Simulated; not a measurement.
**PtSe2: under pressure**

This session takes PtSe2 and sets out to follow cell and modes under pressure.

The COD entry's cell or inner coordinates are ideal or old and differ from later refinements, so a difference from it is no clean test against experiment.

Computed with an electronic-structure code (DFT PBE+D3(BJ), scalar-relativistic, plane waves, PAW, unless a step's input says otherwise).

1 further run of the same task is left out (set aside as unsound or not needed).

**Experimental background.**

Angle-resolved photoemission on a single crystal, cleaved in situ and held at 20 K, shows a type-II Dirac point on the Γ–A line. It lies 1.48 eV below the Fermi level at kz = 0.37 c*, where c* = 2π/c, and the cone is strongly tilted along the out-of-plane direction [1].

X-ray photoelectron spectroscopy places the main Pt 4f component, assigned to PtSe₂, at about 72.3 eV in films made by selenising platinum layers 0.5 nm [4] and 5 nm [2] thick. Both spectra also contain smaller contributions from oxides and unreacted metal [2, 4]. A film grown by metal-organic chemical vapour deposition gives 73.3 eV, with C 1s as the charge reference [5]. The two positions differ by 1.0 eV, so the absolute binding energy is less certain than either figure suggests.

Raman spectroscopy at room temperature gives the in-plane Eg mode at about 175 cm⁻¹ and the out-of-plane A1g mode at 205 cm⁻¹ in a bulk crystal [1]. Selenised films give about 176 and 210 cm⁻¹, the Eg mode rising slightly as the film becomes thinner [2]. Rounded positions near 200 and 300 cm⁻¹, given for Eg and A1g in bulk and atomically thin samples [3], conflict with these measurements and should not be used for comparison. Anharmonicity and thermal expansion should put the room-temperature frequencies slightly below those of a static harmonic calculation.

A weaker feature near 230 cm⁻¹ in selenised films is attributed to a longitudinal optical mode by analogy with related layered compounds [2]. In the film from 0.5 nm of platinum it resolves into peaks near 230 and 237 cm⁻¹, assigned jointly to the A2u and Eu longitudinal modes [4].

Low-frequency Raman and coherent phonon spectroscopy follow the layer-breathing modes of films grown by molecular beam epitaxy on ZnO(0001). Through a linear chain model, these yield C33 = 31.8 ± 0.95 GPa and, extrapolated to the bulk, a cross-plane longitudinal sound velocity of 1873 ± 42 m/s [6].

Sources

[1] "Experimental evidence of type-II Dirac fermions in PtSe2" (2017, arXiv:1703.04242)
[2] "High-performance hybrid electronic devices from layered PtSe2 films grown at low temperature" (2016, arXiv:1606.08673)
[3] "Atomically thin noble metal dichalcogenide: a broadband mid-infrared semiconductor" (2018, doi:10.1038/s41467-018-03935-0)
[4] "Raman Characterization of Platinum Diselenide Thin Films" (2015, arXiv:1512.09317)
[5] "Metal-Organic Chemical Vapor Deposition of PtSe2" (2023, arXiv:2301.13709)
[6] "Phonon dynamics and thermal conductivity of PtSe2 thin films: Impact of crystallinity and film thickness on heat dissipation" (2021, arXiv:2111.13395)

This is context; the session makes no direct comparison.

### 1 The system as given

It takes space group P-3m1 (No. 164, trigonal). Conventional cell: a = 3.772 Å, b = 3.772 Å, c = 4.821 Å, α = 90.00°, β = 90.00°, γ = 120.00°. Pt (site symmetry -3m) is surrounded by 6 Se at 2.53 Å. Se (site symmetry 3m) is surrounded by 3 Pt at 2.53 Å.

Structure file:

```cif
data_structure
_symmetry_space_group_name_H-M 'P-3m1'
_symmetry_Int_Tables_number 164
_cell_length_a 3.7720
_cell_length_b 3.7720
_cell_length_c 4.8206
_cell_angle_alpha 90.000
_cell_angle_beta 90.000
_cell_angle_gamma 120.000
_cell_volume 59.40
loop_
_atom_site_label
_atom_site_type_symbol
_atom_site_symmetry_multiplicity
_atom_site_Wyckoff_symbol
_atom_site_fract_x
_atom_site_fract_y
_atom_site_fract_z
_atom_site_occupancy
Pt1 Pt 1 a 0.00000 0.00000 0.00000 1
Se1 Se 2 d 0.33333 0.66667 0.26579 1
```

This cell was relaxed beforehand with the same method: volume 19.80 Å³/atom, gap on the mesh none (metal).

### 2 Relaxing at 6 GPa

What is minimised here is the enthalpy; the energy can go up as the cell is squeezed.

File input.yaml:

```yaml
crystal:
  lattice:
    - [3.7719619701, 0.0, 0.0]
    - [-1.8859809851, 3.2666148882, 0.0]
    - [0.0, 0.0, 4.8206041297]
  atoms:
    - { symbol: Pt, position: [0.0, 0.0, 0.0] }
    - { symbol: Se, position: [0.3333333333, 0.6666666667, 0.2657851325] }
    - { symbol: Se, position: [0.6666666667, 0.3333333333, 0.7342148675] }
basis:
  ecutwfc: 420
kpoints:
  mp_grid: { grid: [12, 12, 10] }
hamiltonian:
  xc: pbe
  dispersion: d3bj
scf:
  occupations: { method: fermi_dirac, width: 0.15 }
output:
  forces: true
  stress: true
  eigenvalues: true
relax:
  adjacent_minimum: "off"
  f_tol: 0.001
  max_steps: 60
  cell: { stress_tol: 0.02, p_target: 6.0 }
```

Launch:

```sh
dft run input.yaml --threads 1 --pin off --max-ram 3072MiB --backend cpu --events-out ev --progress --plain --runs-dir out
```

Output:

```text
Warning: RAYON_NUM_THREADS=1 ignored (pool sized by the plan → 1); use --threads N
band count auto-derived: 31 (N_el = 50.0; filled up to band 25; 30 by the electrons, moments and atoms)
Engine: dft, x86_64-unknown-linux-gnu
Pseudopotentials: kind: paw
Pseudopotential: Pt, paw, valence charge 18, recommended cutoff 420 eV (normal), Pt.paw
Pseudopotential: Se, paw, valence charge 16, recommended cutoff 420 eV (normal), Se.paw
Functional definition: PBE
  parameter kappa = 0.804
  parameter beta = 0.06672455060314922
  exchange = pbe_x(kappa = kappa, mu = beta*pi^2/3)
  correlation = pbe_c(beta = beta)
Crystal: 3 atoms, lattice volume = 59.397 Å³
Basis set: ecut = 420 eV, 1169 PW (Γ), exchange–correlation on 54×54×72 points (8 copies of the dense FFT grid, shifted against one another)
Bands: 31, of which v1, the nominal top of the filled ones, is band 25 counted from 1 (24 counted from 0)
Symmetry: 12 space group operations
Space group: P-3m1 (ITA 164), of the structure as read, at distance tolerance 3.9e-5 Å
k-points: 162 of 1440
Non-local potential: Pt, projectors of the file, l = 0: 3, l = 1: 2, l = 2: 2, l = 3: 1
Non-local potential: Se, projectors of the file, l = 0: 2, l = 1: 2, l = 2: 3, l = 3: 1
PAW form: soft (Blöchl's): semilocal exchange-correlation on the pseudo side does not see the compensation charge
PAW one-centre angular grid: Pt, 590 points (default); XC on 64 Gauss nodes
PAW one-centre angular grid: Se, 590 points (default); XC on 64 Gauss nodes
Initial density: superposition of atomic densities (neutral atoms: chi_scale 0, normalization atom), corrected by the library's trained network
Initial wavefunctions: pseudopotential atomic-orbital guess
Functional: x = pbe(κ = 0.804, μ = 0.2195149727645171), c = pbe(β = 0.06672455060314922)
SCF iter   1: F=—  HF=-23463.759248 eV  |F-HF|=—  |Δ(HF+E_count)|=         —  Δρ=2.30e-3  dr2=2.36e-3  ethr=1.77e-3  ⟨swp⟩=5.2  Hψ=19147  notcnv=0
preconditioner: auto → LDOS  [metal: Δε(μ)=0.052 eV  Ē_g=10.772 eV  σ=0.150 eV  W_gap=0.09  n_scr=22 (ndim 8)  ℏωp=22.6 eV  f_vac=0.022  D(μ)=0.74/eV (n_scr^D=2)  β→1.0]
SCF iter   2: F=—  HF=-23463.761324 eV  |F-HF|=—  |Δ(HF+E_count)|=   2.08e-3  Δρ=1.17e-3  dr2=1.10e-3  ethr=4.72e-6  ⟨swp⟩=2.0  Hψ=8945  notcnv=0
SCF iter   3: F=—  HF=-23463.761089 eV  |F-HF|=—  |Δ(HF+E_count)|=   2.35e-4  Δρ=2.37e-4  dr2=2.88e-5  ethr=2.19e-6  ⟨swp⟩=2.0  Hψ=6477  notcnv=0
SCF iter   4: F=—  HF=-23463.761077 eV  |F-HF|=—  |Δ(HF+E_count)|=   1.19e-5  Δρ=4.42e-5  dr2=1.40e-6  ethr=5.77e-8  ⟨swp⟩=2.0  Hψ=8927  notcnv=0
SCF iter   5: F=—  HF=-23463.761078 eV  |F-HF|=—  |Δ(HF+E_count)|=   5.25e-7  Δρ=1.34e-5  dr2=1.73e-7  ethr=2.80e-9  ⟨swp⟩=2.0  Hψ=6840  notcnv=0
SCF iter   6: F=-23463.761078 eV  HF=-23463.761078 eV  |F-HF|=3.08e-9  |Δ(HF+E_count)|=   5.55e-9  Δρ=2.79e-6  dr2=3.32e-9  ethr=2.00e-10  ⟨swp⟩=4.7  Hψ=18502  notcnv=0
SCF 1 converged in 6 iterations: F = -23463.761078 eV  dr2 = 3.32e-9
relax step   1: F+E_penalty+E_count = -23463.76107784 eV  Δ(F+E_penalty+E_count) = +0.000e0 eV  max|allowed force component| = 1.561e-4 eV/Å  Δτ_max = 0.0000 Å  P = -0.002 GPa  Ω = 59.397 Å³  (6 SCF iters, dr2 threshold 1.00e-7 eV, accepted)
Crystal: 3 atoms, lattice volume = 53.075 Å³
Basis set: ecut = 420 eV, 1023 PW (Γ), exchange–correlation on 54×54×72 points (8 copies of the dense FFT grid, shifted against one another)
Initial density: handed on by an earlier stage of this run
Initial wavefunctions: those handed on with the density
iter 1 solved again at ethr=4.11e-5 eV; its pass at ethr=3.10e-3 eV (dr2=2.06e-2 eV) is discarded
SCF iter   1: F=—  HF=-23463.563364 eV  |F-HF|=—  |Δ(HF+E_count)|=         —  Δρ=8.11e-3  dr2=2.01e-2  ethr=4.11e-5  ⟨swp⟩=2.0  Hψ=25859  notcnv=0
preconditioner: auto → Kerker (q_TF=auto, 2.701 Å⁻¹)  [metal: Δε(μ)=0.017 eV  Ē_g=11.287 eV  σ=0.150 eV  W_gap=0.03  n_scr=20 (ndim 8)  ℏωp=23.9 eV  f_vac=0.002  D(μ)=0.79/eV (n_scr^D=2)]
SCF iter   2: F=—  HF=-23463.561012 eV  |F-HF|=—  |Δ(HF+E_count)|=   2.35e-3  Δρ=4.55e-3  dr2=7.01e-3  ethr=4.02e-5  ⟨swp⟩=1.0  Hψ=5022  notcnv=0
SCF iter   3: F=—  HF=-23463.560361 eV  |F-HF|=—  |Δ(HF+E_count)|=   6.51e-4  Δρ=6.05e-4  dr2=2.08e-4  ethr=1.40e-5  ⟨swp⟩=3.0  Hψ=9229  notcnv=0
SCF iter   4: F=—  HF=-23463.560439 eV  |F-HF|=—  |Δ(HF+E_count)|=   7.81e-5  Δρ=2.10e-4  dr2=3.60e-5  ethr=4.15e-7  ⟨swp⟩=3.0  Hψ=8796  notcnv=0
SCF iter   5: F=—  HF=-23463.560443 eV  |F-HF|=—  |Δ(HF+E_count)|=   3.84e-6  Δρ=8.83e-5  dr2=8.48e-6  ethr=7.19e-8  ⟨swp⟩=2.0  Hψ=8361  notcnv=0
SCF iter   6: F=—  HF=-23463.560444 eV  |F-HF|=—  |Δ(HF+E_count)|=   1.20e-6  Δρ=5.08e-5  dr2=2.58e-6  ethr=1.70e-8  ⟨swp⟩=2.0  Hψ=8434  notcnv=0
SCF iter   7: F=-23463.560444 eV  HF=-23463.560444 eV  |F-HF|=3.53e-8  |Δ(HF+E_count)|=   4.65e-7  Δρ=1.95e-5  dr2=2.25e-7  ethr=6.00e-10  ⟨swp⟩=3.1  Hψ=19633  notcnv=0
SCF 2 converged in 7 iterations: F = -23463.560444 eV  dr2 = 2.25e-7
relax step   2: F+E_penalty+E_count = -23463.56044367 eV  Δ(F+E_penalty+E_count) = +2.006e-1 eV  max|allowed force component| = 2.197e-1 eV/Å  Δτ_max = 0.1027 Å  P = +11.035 GPa  Ω = 53.075 Å³  energy of the carried Pulay correction = +1.353e-3 eV  (7 SCF iters, dr2 threshold 3.00e-7 eV, accepted)
Crystal: 3 atoms, lattice volume = 55.763 Å³
Basis set: ecut = 420 eV, 1095 PW (Γ), exchange–correlation on 54×54×72 points (8 copies of the dense FFT grid, shifted against one another)
iter 1 solved again at ethr=1.53e-5 eV; its pass at ethr=3.10e-3 eV (dr2=7.67e-3 eV) is discarded
SCF iter   1: F=—  HF=-23463.710572 eV  |F-HF|=—  |Δ(HF+E_count)|=         —  Δρ=4.44e-3  dr2=7.76e-3  ethr=1.53e-5  ⟨swp⟩=2.4  Hψ=28197  notcnv=0
preconditioner: auto → LDOS  [metal: Δε(μ)=0.100 eV  Ē_g=11.061 eV  σ=0.150 eV  W_gap=0.16  n_scr=20 (ndim 8)  ℏωp=23.3 eV  f_vac=0.013  D(μ)=0.73/eV (n_scr^D=2)  β→1.0]
SCF iter   2: F=—  HF=-23463.711660 eV  |F-HF|=—  |Δ(HF+E_count)|=   1.09e-3  Δρ=2.47e-3  dr2=7.40e-3  ethr=1.53e-5  ⟨swp⟩=2.0  Hψ=9432  notcnv=0
SCF iter   3: F=—  HF=-23463.709422 eV  |F-HF|=—  |Δ(HF+E_count)|=   2.24e-3  Δρ=3.85e-4  dr2=9.85e-5  ethr=1.48e-5  ⟨swp⟩=2.0  Hψ=6563  notcnv=0
SCF iter   4: F=—  HF=-23463.709426 eV  |F-HF|=—  |Δ(HF+E_count)|=   3.98e-6  Δρ=9.45e-5  dr2=4.04e-6  ethr=1.97e-7  ⟨swp⟩=2.0  Hψ=7035  notcnv=0
SCF iter   5: F=—  HF=-23463.709427 eV  |F-HF|=—  |Δ(HF+E_count)|=   1.18e-6  Δρ=3.31e-5  dr2=7.51e-7  ethr=8.07e-9  ⟨swp⟩=2.0  Hψ=8964  notcnv=0
SCF iter   6: F=-23463.709427 eV  HF=-23463.709427 eV  |F-HF|=9.05e-9  |Δ(HF+E_count)|=   7.38e-8  Δρ=5.11e-6  dr2=8.30e-9  ethr=6.00e-10  ⟨swp⟩=5.0  Hψ=21808  notcnv=0
SCF 3 converged in 6 iterations: F = -23463.709427 eV  dr2 = 8.30e-9
relax step   3: F+E_penalty+E_count = -23463.70942679 eV  Δ(F+E_penalty+E_count) = -1.490e-1 eV  max|allowed force component| = 1.338e-2 eV/Å  Δτ_max = 0.0527 Å  P = +5.341 GPa  Ω = 55.763 Å³  energy of the carried Pulay correction = +7.497e-4 eV  (6 SCF iters, dr2 threshold 3.00e-7 eV, accepted)
Crystal: 3 atoms, lattice volume = 55.348 Å³
iter 1 solved again at ethr=1.86e-7 eV; its pass at ethr=3.10e-3 eV (dr2=9.30e-5 eV) is discarded
SCF iter   1: F=—  HF=-23463.696057 eV  |F-HF|=—  |Δ(HF+E_count)|=         —  Δρ=6.84e-4  dr2=9.70e-5  ethr=1.86e-7  ⟨swp⟩=2.7  Hψ=29684  notcnv=0
preconditioner: auto → Kerker (q_TF=auto, 2.682 Å⁻¹)  [metal: Δε(μ)=0.067 eV  Ē_g=11.092 eV  σ=0.150 eV  W_gap=0.11  n_scr=20 (ndim 8)  ℏωp=23.4 eV  f_vac=0.009  D(μ)=0.73/eV (n_scr^D=2)]
SCF iter   2: F=—  HF=-23463.696058 eV  |F-HF|=—  |Δ(HF+E_count)|=   1.12e-6  Δρ=3.78e-4  dr2=3.26e-5  ethr=1.86e-7  ⟨swp⟩=1.0  Hψ=5022  notcnv=0
SCF iter   3: F=—  HF=-23463.696061 eV  |F-HF|=—  |Δ(HF+E_count)|=   2.48e-6  Δρ=6.75e-5  dr2=3.44e-6  ethr=6.52e-8  ⟨swp⟩=2.8  Hψ=8389  notcnv=0
SCF iter   4: F=—  HF=-23463.696060 eV  |F-HF|=—  |Δ(HF+E_count)|=   1.79e-7  Δρ=2.77e-5  dr2=1.02e-6  ethr=6.88e-9  ⟨swp⟩=2.2  Hψ=7203  notcnv=0
SCF iter   5: F=-23463.696060 eV  HF=-23463.696060 eV  |F-HF|=8.90e-8  |Δ(HF+E_count)|=   1.20e-7  Δρ=9.50e-6  dr2=1.20e-7  ethr=6.00e-10  ⟨swp⟩=3.2  Hψ=21427  notcnv=0
SCF 4 converged in 5 iterations: F = -23463.696060 eV  dr2 = 1.20e-7
relax step   4: F+E_penalty+E_count = -23463.69606019 eV  Δ(F+E_penalty+E_count) = +1.337e-2 eV  max|allowed force component| = 1.192e-3 eV/Å  Δτ_max = 0.0061 Å  P = +5.898 GPa  Ω = 55.348 Å³  energy of the carried Pulay correction = +8.351e-4 eV  (5 SCF iters, dr2 threshold 3.00e-7 eV, accepted)
Crystal: 3 atoms, lattice volume = 55.252 Å³
iter 1 solved again at ethr=3.99e-8 eV; its pass at ethr=3.10e-3 eV (dr2=1.99e-5 eV) is discarded
SCF iter   1: F=—  HF=-23463.692576 eV  |F-HF|=—  |Δ(HF+E_count)|=         —  Δρ=2.16e-4  dr2=1.06e-5  ethr=3.99e-8  ⟨swp⟩=3.0  Hψ=27462  notcnv=0
preconditioner: auto → Kerker (q_TF=auto, 2.683 Å⁻¹)  [metal: Δε(μ)=0.059 eV  Ē_g=11.099 eV  σ=0.150 eV  W_gap=0.10  n_scr=20 (ndim 8)  ℏωp=23.4 eV  f_vac=0.009  D(μ)=0.73/eV (n_scr^D=2)]
SCF iter   2: F=—  HF=-23463.692575 eV  |F-HF|=—  |Δ(HF+E_count)|=   1.42e-6  Δρ=1.20e-4  dr2=4.44e-6  ethr=2.12e-8  ⟨swp⟩=1.0  Hψ=5022  notcnv=0
SCF iter   3: F=—  HF=-23463.692574 eV  |F-HF|=—  |Δ(HF+E_count)|=   8.13e-8  Δρ=2.70e-5  dr2=7.87e-7  ethr=8.88e-9  ⟨swp⟩=2.5  Hψ=8478  notcnv=0
SCF iter   4: F=—  HF=-23463.692574 eV  |F-HF|=—  |Δ(HF+E_count)|=   1.43e-7  Δρ=1.34e-5  dr2=2.12e-7  ethr=1.57e-9  ⟨swp⟩=2.1  Hψ=8151  notcnv=0
SCF iter   5: F=-23463.692574 eV  HF=-23463.692574 eV  |F-HF|=4.00e-10  |Δ(HF+E_count)|=   1.47e-8  Δρ=3.91e-6  dr2=1.40e-8  ethr=2.79e-10  ⟨swp⟩=4.2  Hψ=18331  notcnv=0
SCF 5 converged in 5 iterations: F = -23463.692574 eV  dr2 = 1.40e-8
relax step   5: F+E_penalty+E_count = -23463.69257433 eV  Δ(F+E_penalty+E_count) = +3.486e-3 eV  max|allowed force component| = 5.822e-4 eV/Å  Δτ_max = 0.0012 Å  P = +6.010 GPa  Ω = 55.252 Å³  energy of the carried Pulay correction = +8.545e-4 eV  (5 SCF iters, dr2 threshold 1.39e-7 eV, accepted)
Basis set: ecut = 420 eV, 1095 PW (Γ), exchange–correlation on 50×50×64 points (8 copies of the dense FFT grid, shifted against one another)
Initial wavefunctions: pseudopotential atomic-orbital guess (no wavefunctions were taken with the density)
iter 1 solved again at ethr=7.97e-8 eV; its pass at ethr=3.10e-3 eV (dr2=3.98e-5 eV) is discarded
SCF iter   1: F=—  HF=-23463.691672 eV  |F-HF|=—  |Δ(HF+E_count)|=         —  Δρ=1.42e-4  dr2=1.79e-6  ethr=7.97e-8  ⟨swp⟩=3.0  Hψ=31501  notcnv=0
preconditioner: auto → Kerker (q_TF=auto, 2.683 Å⁻¹)  [metal: Δε(μ)=0.059 eV  Ē_g=11.099 eV  σ=0.150 eV  W_gap=0.10  n_scr=20 (ndim 8)  ℏωp=23.4 eV  f_vac=0.008  D(μ)=0.73/eV (n_scr^D=2)]
SCF iter   2: F=—  HF=-23463.691647 eV  |F-HF|=—  |Δ(HF+E_count)|=   2.49e-5  Δρ=7.45e-5  dr2=4.96e-7  ethr=3.59e-9  ⟨swp⟩=2.3  Hψ=8297  notcnv=0
SCF iter   3: F=—  HF=-23463.691647 eV  |F-HF|=—  |Δ(HF+E_count)|=   4.00e-7  Δρ=1.31e-5  dr2=2.40e-8  ethr=9.92e-10  ⟨swp⟩=2.0  Hψ=8905  notcnv=0
SCF iter   4: F=—  HF=-23463.691647 eV  |F-HF|=—  |Δ(HF+E_count)|=   1.30e-8  Δρ=2.53e-6  dr2=3.66e-9  ethr=4.80e-11  ⟨swp⟩=2.0  Hψ=9052  notcnv=0
SCF iter   5: F=—  HF=-23463.691647 eV  |F-HF|=—  |Δ(HF+E_count)|=  3.64e-12  Δρ=1.09e-6  dr2=1.01e-9  ethr=7.33e-12  ⟨swp⟩=2.5  Hψ=6757  notcnv=0
SCF iter   6: F=—  HF=-23463.691647 eV  |F-HF|=—  |Δ(HF+E_count)|=  7.28e-11  Δρ=3.77e-7  dr2=1.68e-10  ethr=2.01e-12  ⟨swp⟩=2.0  Hψ=6379  notcnv=0
SCF iter   7: F=—  HF=-23463.691647 eV  |F-HF|=—  |Δ(HF+E_count)|=  5.09e-11  Δρ=1.10e-7  dr2=1.19e-11  ethr=1.00e-12  ⟨swp⟩=1.8  Hψ=5449  notcnv=0
SCF iter   8: F=-23463.691647 eV  HF=-23463.691647 eV  |F-HF|=3.64e-12  |Δ(HF+E_count)|=  1.09e-11  Δρ=1.86e-8  dr2=1.60e-13  ethr=1.00e-12  ⟨swp⟩=5.0  Hψ=19577  notcnv=0
SCF 6 converged in 8 iterations: F = -23463.691647 eV  dr2 = 1.60e-13
relax step   6: F+E_penalty+E_count = -23463.69164724 eV  Δ(F+E_penalty+E_count) = +9.271e-4 eV  max|allowed force component| = 5.552e-4 eV/Å  Δτ_max = 0.0000 Å  P = +6.015 GPa  Ω = 55.252 Å³  stress off target by 1.57e-2 GPa  SCF on the basis re-selected at this cell (its energy is not comparable with the rows above)  (8 SCF iters)
basis re-selected at this cell: Δ(F+E_penalty+E_count) = +9.271e-4 eV, ΔP = +0.006 GPa vs the last step (what re-selecting the basis moved, of the pressure what is left beyond the Pulay correction that the steps carried, after the strain that the cell walked since its last selection, with what the two solves' SCF thresholds leave and, on support functions, any second-order correction that the steps lacked; it is no measure of the basis error at this ecutwfc). The dense FFT grid was sized anew with the basis: this SCF ran on 25×25×32 points, the steps before it on 27×27×36, so part of this shift can come from that change (see relax.cell in the input reference). This SCF's stress stands 1.57e-2 GPa from its target on what of the cell is left free (relax.cell.stress_tol is 2.00e-2 GPa) and its largest allowed force component is 5.55e-4 eV/Å (relax.f_tol is 1.00e-3 eV/Å): within both
SCF converged after 8 iterations
Free energy (F): -23463.691647 eV
Harris-Foulkes:  -23463.691647 eV  (|F-HF|=3.64e-12)
Internal energy: -23463.634801 eV  (E = F + TS)
E sigma→0 (E₀):  -23463.663224 eV
Entropy (-TS):   -0.056846 eV (-18.949 meV/atom)
Fermi energy:    15.051331 eV
--- Per-component energies (eV) ---
  E_band       = -871.068321
  E_kinetic    = 878.050548
  E_local      = -6104.951474  (includes V_loc(G=0)·N_el)
  E_nonlocal   = -989.605289
  E_hartree    = 2850.854862
  E_xc         = -472.223734
  E_vxc        = -502.063251  (∫ρ·V_xc dr)
  E_paw        = -13278.444980  (= ΣΔE_a)
  E_vpaw       = 145.792418  (= ΣTr[D̂ρ^β])
  E_aug_tail   = -0.000974  (compensation charges beyond the density's cutoff)
  E_ewald      = -6345.728446
  E_disp       = -1.585315  (pairwise vdW)
  E_smearing   = -0.056846  (= −TS)
  E_closure    = 0.000000  (closes the sum)
  Σ components = -23463.691647   (vs F -23463.691647, Δ=0.00e0)
--- Forces (eV/Å), atoms counted from 1 ---
  atom   1  Pt     0.00000000     0.00000000     0.00000000
  atom   2  Se     0.00000000    -0.00000000    -0.00055525
  atom   3  Se     0.00000000     0.00000000     0.00055525
  max |Σ_I F_I| component: 3.47e-18 eV/Å
--- Stress (GPa, compression-positive) ---
        6.015706      -0.000000       0.000000
       -0.000000       6.015706       0.000000
        0.000000       0.000000       6.014157
  P = ⅓ Tr σ = 6.0152 GPa (60.152 kbar)
--- Band table (eV; the first three rows and the last of 162) ---
  k-point 0: bands = ["-84.2749", "-38.5363", "-38.5363", "-38.4478", "-33.5678", "-33.5678", "-33.5622", "-33.5622", "-33.5590", "-33.5590", "-33.5552", "-33.5526", "-33.5520", "-33.5520", "-1.1142", "2.6698", "7.5931", "8.6151", "8.6151", "11.2025", "11.2025", "12.5778", "14.0853", "14.0853", "15.8860", "15.8860", "16.0638", "18.2437", "19.5650", "22.3761", "22.3761"]
  k-point 1: bands = ["-84.2748", "-38.5363", "-38.5363", "-38.4478", "-33.5676", "-33.5676", "-33.5623", "-33.5623", "-33.5588", "-33.5588", "-33.5552", "-33.5526", "-33.5523", "-33.5523", "-1.0549", "2.4899", "7.8089", "8.6301", "8.6301", "11.1911", "11.1911", "12.5736", "13.9445", "13.9445", "15.7507", "16.0765", "16.0765", "18.3158", "19.9236", "22.3460", "22.3460"]
  k-point 2: bands = ["-84.2748", "-38.5363", "-38.5363", "-38.4479", "-33.5669", "-33.5669", "-33.5628", "-33.5628", "-33.5584", "-33.5584", "-33.5553", "-33.5529", "-33.5529", "-33.5524", "-0.8783", "2.0358", "8.3659", "8.6701", "8.6701", "11.1636", "11.1636", "12.5537", "13.6442", "13.6442", "15.0193", "16.5221", "16.5221", "18.6576", "20.6495", "22.2357", "22.2357"]
  k-point 161: bands = ["-84.2746", "-38.5433", "-38.5433", "-38.4473", "-33.5648", "-33.5637", "-33.5637", "-33.5622", "-33.5592", "-33.5575", "-33.5575", "-33.5551", "-33.5527", "-33.5527", "1.2750", "1.2750", "8.2109", "8.2109", "9.1048", "10.0767", "10.7768", "10.7768", "11.5897", "12.5206", "12.5206", "17.9207", "17.9207", "22.1487", "22.5830", "23.0717", "23.0717"]
--- Relaxed structure (5 steps of the walk, 5 accepted, 1 SCFs on fresh bases) ---
  F+E_penalty+E_count = -23463.69164724 eV   max|allowed force component| = 5.552e-4 eV/Å   (the final SCF, on the basis selected at the relaxed cell)
  cell:  # Å, volume = 55.2517 Å³
    - [3.7340096632877593, 2.857698106404297e-11, -6.499100728447158e-29]
    - [-1.867004831668628, 3.2337472263694886, 7.356149825929317e-18]
    - [-1.6615915678145408e-28, 1.0855606627344642e-17, 4.575771711609119]
  atoms:
    - { symbol: Pt, position: [-2.351310286733205e-34, 9.342689311168632e-35, 4.798080432254215e-19] }
    - { symbol: Se, position: [0.3333333333333333, 0.6666666666666667, 0.2776543843476725] }
    - { symbol: Se, position: [0.6666666666666665, 0.33333333333333337, 0.7223456156523277] }
```

It took 41 s on 1 thread of Intel Xeon 6975P-C (Granite Rapids), shared host; peak memory 0.58 GiB.

Step by step:

| step | E - E(step 1) (eV/cell) | largest force component (eV/Å) | pressure (GPa) | volume (Å³) |
| --- | --- | --- | --- | --- |
| 1 | 0.0000 | 0.0002 | 0.00 | 59.40 |
| 2 | 0.2006 | 0.2197 | 11.04 | 53.07 |
| 3 | 0.0517 | 0.0134 | 5.34 | 55.76 |
| 4 | 0.0650 | 0.0012 | 5.90 | 55.35 |
| 5 | 0.0685 | 0.0006 | 6.01 | 55.25 |
| 6 | 0.0694 | 0.0006 | 6.02 | 55.25 |

Step 1 is the start. Step 6 repeats the geometry before it on a plane-wave basis chosen anew for that cell, so its energy need not be comparable with the rows above.

«Before» is this run's own start.

|  | before | after | change |
| --- | --- | --- | --- |
| a (Å) | 3.772 | 3.734 | -1.0 % |
| b (Å) | 3.772 | 3.734 | -1.0 % |
| c (Å) | 4.821 | 4.576 | -5.1 % |
| volume (Å³/atom) | 19.80 | 18.42 | -7.0 % |
| shortest distance (Å) | 2.527 | 2.502 | -1.0 % |
| space group (0.01 Å) | P-3m1 | P-3m1 | same |

The run keeps the 12 symmetry operations of the start, so it could not have lowered the symmetry.

(Part 1 of 2 ends here.)
